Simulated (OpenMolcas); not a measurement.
# W²⁺ among point charges: CASSCF and CASPT2 levels and susceptibility

How does a field of 6 point charges split the states of W²⁺, and what χT follows?

The numbers are computed with OpenMolcas 26.06 (state-averaged CASSCF and CASPT2, spin-orbit coupling by RASSI with atomic mean-field integrals), except any that are marked as measured or tabulated.

### 1 The system

| Quantity | Value |
| --- | --- |
| Species | W²⁺ (tungsten, Z = 74, 72 electrons) |
| Basis | ANO-RCC-VDZP [7s6p4d2f1g], 68 functions |
| Scalar Hamiltonian | DKH2, point nucleus |
| Inactive shells | 1s 2s 2p 3s 3p 3d 4s 4p 4d 4f 5s 5p |
| Active space | 4 electrons in 5 orbitals (5d) |
| Some configurations of this space | 5d⁴ |
| Orbitals | optimised for each spin and parity, averaged over all roots |

The outer shells:

5d4
```
5d [↑ ][↑ ][↑ ][↑ ][  ]
```

The ion sits among 6 point charges of -0.5 e arranged as a tetragonal octahedron (D4h), 2.02 Å from the ion, with the axial distance 2.202 Å.

The work runs as a chain of OpenMolcas steps in one folder; each step below is one input file. Labels, J, g values, rates, χT and fits are worked out afterwards by a script from the matrices that RASSI stores. The input lists half of the charges; inversion (Group=XYZ) makes the rest.

### 2 GATEWAY and SEWARD: basis and integrals

a.inp

```
&GATEWAY
Coord
1

W 0.0 0.0 0.0
Basis=ANO-RCC-VDZP
Group=XYZ
NoMove
AngMom=0.0 0.0 0.0
AMFI
XField
3 Angstrom 0
2.020000 0.000000 0.000000 -0.500000
0.000000 2.020000 0.000000 -0.500000
0.000000 0.000000 2.201800 -0.500000
&SEWARD
```

The program printed:

```text
Basis set label: W.ANO-RCC...7S6P4D2F1G.

      Electronic valence basis set:
      ------------------
      Associated Effective Charge  74.000000 au
      Associated Actual Charge     74.000000 au
      Nuclear Model: Point charge

      Shell  nPrim  nBasis  Cartesian Spherical Contaminant
         s      24       7        X
         p      21       6        X
         d      15       4                 X
         f      11       2                 X
         g       4       1                 X
                  Relativistic Douglas-Kroll-Hess integrals:
                    - DKH order of Hamiltonian: 2
                    - DKH order of Properties : 0
                  Atomic mean-field integrals
```

### 3 Reference wave functions, quintets of even parity, 5 roots

a.inp

```
&RASSCF
FileOrb=start.orb
Symmetry=1
Spin=5
nActEl=4 0 0
Inactive=15 19
Ras2=5 0
CIRoot=5 5 1
SDav=5
CIMx=300
Iter=120 100
PrWF=0.3
OrbListing=Nothing
MaxOrb=0
>>> COPY $Project.JobIph JOB001
```

start.orb holds the contracted functions of the basis, ordered by shell, or the orbitals of the step before.

The program printed (excerpt; [...] marks lines left out):

```text
[...]
      Number of active orbitals                  5
[...]
      Spin quantum number                      2.0
[...]
      Active orbitals                            5   0
[...]
      Number of CSFs                             5
      Number of root(s) required                 5
[...]
      Convergence after 14 iterations
[...]
      Natural orbitals and occupation numbers for root  1
      sym 1:  -0.000000   1.000000   1.000000   1.000000   1.000000
      Natural orbitals and occupation numbers for root  2
      sym 1:   1.000000   1.000000  -0.000000   1.000000   1.000000
      Natural orbitals and occupation numbers for root  3
      sym 1:   0.000000   1.000000   1.000000   1.000000   1.000000
::    RASSCF root number  1 Total energy: -16128.13768374
::    RASSCF root number  2 Total energy: -16128.12646186
::    RASSCF root number  3 Total energy: -16128.11204070
::    RASSCF root number  4 Total energy: -16128.10724387
::    RASSCF root number  5 Total energy: -16128.10724387
```

### 4 CASSCF: triplets of even parity, 45 roots

a.inp

```
&RASSCF
FileOrb=start.orb
Symmetry=1
Spin=3
nActEl=4 0 0
Inactive=15 19
Ras2=5 0
CIRoot=45 45 1
SDav=45
CIMx=300
Iter=120 100
PrWF=0.3
OrbListing=Nothing
MaxOrb=0
>>> COPY $Project.JobIph JOB002
```

The program printed (excerpt; [...] marks lines left out):

```text
[...]
      Number of active orbitals                  5
[...]
      Spin quantum number                      1.0
[...]
      Active orbitals                            5   0
[...]
      Number of CSFs                            45
      Number of root(s) required                45
[...]
      Convergence after 12 iterations
[...]
      Natural orbitals and occupation numbers for root  1
      sym 1:   1.001838   1.856970   0.106366   0.997320   0.037506
      Natural orbitals and occupation numbers for root  2
      sym 1:   1.001838   0.997320   0.037506   1.856970   0.106366
      Natural orbitals and occupation numbers for root  3
      sym 1:   1.759762   0.999931   0.034143   0.999931   0.206232
::    RASSCF root number  1 Total energy: -16128.08625237
::    RASSCF root number  2 Total energy: -16128.08625237
::    RASSCF root number  3 Total energy: -16128.08286114
[...]
::    RASSCF root number 27 Total energy: -16128.02274909
::    RASSCF root number 28 Total energy: -16128.02274909
::    RASSCF root number 29 Total energy: -16128.02206157
::    RASSCF root number 30 Total energy: -16128.02155359
```

### 5 CASSCF: singlets of even parity, 50 roots

a.inp

```
&RASSCF
FileOrb=start.orb
Symmetry=1
Spin=1
nActEl=4 0 0
Inactive=15 19
Ras2=5 0
CIRoot=50 50 1
SDav=50
CIMx=300
Iter=120 100
PrWF=0.3
OrbListing=Nothing
MaxOrb=0
>>> COPY $Project.JobIph JOB003
```

The program printed (excerpt; [...] marks lines left out):

```text
[...]
      Number of active orbitals                  5
[...]
      Spin quantum number                      0.0
[...]
      Active orbitals                            5   0
[...]
      Number of CSFs                            50
      Number of root(s) required                50
[...]
      Convergence after 14 iterations
[...]
      Natural orbitals and occupation numbers for root  1
      sym 1:   0.982184   1.797117   0.119629   1.010161   0.090909
      Natural orbitals and occupation numbers for root  2
      sym 1:   1.797117   1.010161   0.119629   0.982184   0.090909
      Natural orbitals and occupation numbers for root  3
      sym 1:   1.494798   1.494798   0.177996   0.679640   0.152768
::    RASSCF root number  1 Total energy: -16128.05421021
::    RASSCF root number  2 Total energy: -16128.05421021
::    RASSCF root number  3 Total energy: -16128.05223760
[...]
::    RASSCF root number 27 Total energy: -16127.98694896
::    RASSCF root number 28 Total energy: -16127.98328202
::    RASSCF root number 29 Total energy: -16127.98081944
::    RASSCF root number 30 Total energy: -16127.98081944
```

### 6 RASSI: spin-orbit coupling between the states

a.inp

```
&RASSI
NrOfJobIphs=3 5 45 50
1 2 3 4 5
1 2 3 4 5 6 7 8 9 10 11 12 13 14 15 16 17 18 19 20 21 22 23 24 25 26 27
28 29 30 31 32 33 34 35 36 37 38 39 40 41 42 43 44 45
1 2 3 4 5 6 7 8 9 10 11 12 13 14 15 16 17 18 19 20 21 22 23 24 25 26 27
28 29 30 31 32 33 34 35 36 37 38 39 40 41 42 43 44 45 46 47 48 49 50
IphNames
JOB001
JOB002
JOB003
EJob
SpinOrbit
DIPRint=1.0
SOCoupling=1000.0
Subsets=2
Property=9
'ANGMOM' 1 'ANGMOM' 2 'ANGMOM' 3 'MLTPL  1' 1 'MLTPL  1' 2 'MLTPL  1' 3
'AMFI' 1 'AMFI' 2 'AMFI' 3
SOProperty=3
'ANGMOM' 1 'ANGMOM' 2 'ANGMOM' 3
```

The program printed (excerpt; [...] marks lines left out):

```text
SPIN-FREE ENERGIES:
  (Shifted by EMIN (a.u.) =     -16128.1376837369)
 SF State       Relative EMIN(au)   Rel lowest level(eV)    D:o, cm**(-1)      L_eff
     1             0.0000000000        0.0000000000              0.0000         2.0
     2             0.0112218786        0.3053628734           2462.9177         2.0
     3             0.0256430373        0.6977825915           5627.9962         2.0
     4             0.0304398665        0.8283109653           6680.7785         2.0
     5             0.0304398665        0.8283109653           6680.7785         2.0
     6             0.0514313659        1.3995187616          11287.8801         4.0
     7             0.0514313659        1.3995187616          11287.8801         4.0
     8             0.0548225982        1.4917988947          12032.1695         4.4
     9             0.0681554139        1.8546032925          14958.3843         4.8
    10             0.0700613206        1.9064656544          15376.6825         4.8
[...]
Eigenvalues of complex Hamiltonian:
   -----------------------------------
  (Shifted by EMIN (a.u.) =     -16128.1376837369)
 SO State       Relative EMIN(au)   Rel lowest level(eV)    D:o, cm**(-1)     J-value
     1            -0.0184824890        0.0000000000              0.0000         0.9
     2            -0.0138217321        0.1268256572           1022.9179         1.3
     3            -0.0096822309        0.2394672219           1931.4334         1.5
     4            -0.0096822310        0.2394672215           1931.4334         1.5
     5            -0.0063156959        0.3310753075           2670.3024         1.9
     6            -0.0019547202        0.4497435017           3627.4260         2.0
     7            -0.0007261637        0.4831742266           3897.0630         2.0
     8            -0.0007261637        0.4831742281           3897.0630         2.0
     9             0.0040283476        0.6125510710           4940.5576         1.8
    10             0.0050811929        0.6412004519           5171.6304         2.1
    11             0.0173595994        0.9753129124           7866.4291         2.0
[...]
```

These steps took 28 s in all on 1 thread, shared host.

States without spin-orbit coupling:

```tsv
state	degeneracy	E (cm-1)	free-ion L (%)
5B1	1	0	D (100)
5A1	1	2463	D (100)
5B2	1	5628	D (100)
5E	2	6681	D (100)
3E	2	11288	H (47)
3A2	1	12032	H (65)
3B1	1	14958	H (84)
3A1	1	15377	H (88)
3E	2	15438	H (50)
3A2	1	16226	P (40)
3E	2	16455	H (41)
3B1	1	16672	F (74)
3B2	1	17074	H (52)
1E	2	18320	I (49)
3A1	1	18342	G (90)
1A1	1	18753	I (80)
1B1	1	19280	I (80)
1B2	1	19293	G (56)
3E	2	20236	H (71)
3A2	1	20319	H (65)
3B1	1	20527	G (48)
3E	2	20727	H (37)
3A1	1	20931	G (89)
3B2	1	21363	H (39)
```

With spin-orbit coupling:

| E (cm-1) | Degeneracy | Label | 2S+1 | g |
| --- | --- | --- | --- | --- |
| 0.0 | 1 | A1 | 5 |  |
| 1023 | 1 | A2 | 5 |  |
| 1931 | 2 | E | 5 | 0.00 0.00 0.70 |
| 2670 | 1 | B1 | 5 |  |
| 3627 | 1 | A1 | 5 |  |
| 3897 | 2 | E | 5 | 0.00 0.00 2.45 |
| 4941 | 1 | B2 | 5 |  |
| 5172 | 1 | B1 | 5 |  |
| 7866 | 1 | B2 | 5 |  |
| 7980 | 2 | E | 5 | 0.00 0.00 4.50 |
| 8477 | 1 | A2 | 5 |  |
| 8734 | 2 | E | 5 | 0.00 0.00 4.62 |
| 8766 | 1 | A1 | 5 |  |
| 9469 | 1 | A2 | 5 |  |
| 9774 | 1 | A1 | 5 |  |
| 9992 | 2 | E | 5 | 0.00 0.00 1.47 |
| 10051 | 1 | B1 | 5 |  |
| 10268 | 1 | B2 | 5 |  |
| 10462 | 2 | E | 5 | 0.00 0.00 8.91 |
| 11695 | 1 | A1 | 3 |  |
| 13456 | 2 | E | 3 | 0.00 0.00 3.73 |
| 13652 | 1 | B2 | 3 |  |
| 13756 | 1 | A2 | 3 |  |
| 13902 | 1 | B1 | 3 |  |

The table of states holds 24 of 76 computed; the rest, higher up, is left out. Principal g values are given for doublets only; a zero marks a field direction without first-order Zeeman splitting.

Powder χT (cm³ K/mol): 0.00 at 2 K, 0.01 at 5 K, 0.01 at 10 K, 0.02 at 20 K, 0.06 at 50 K, 0.12 at 100 K, 0.17 at 150 K, 0.23 at 200 K, 0.29 at 250 K, 0.35 at 300 K.

[end of part 1 of 2]
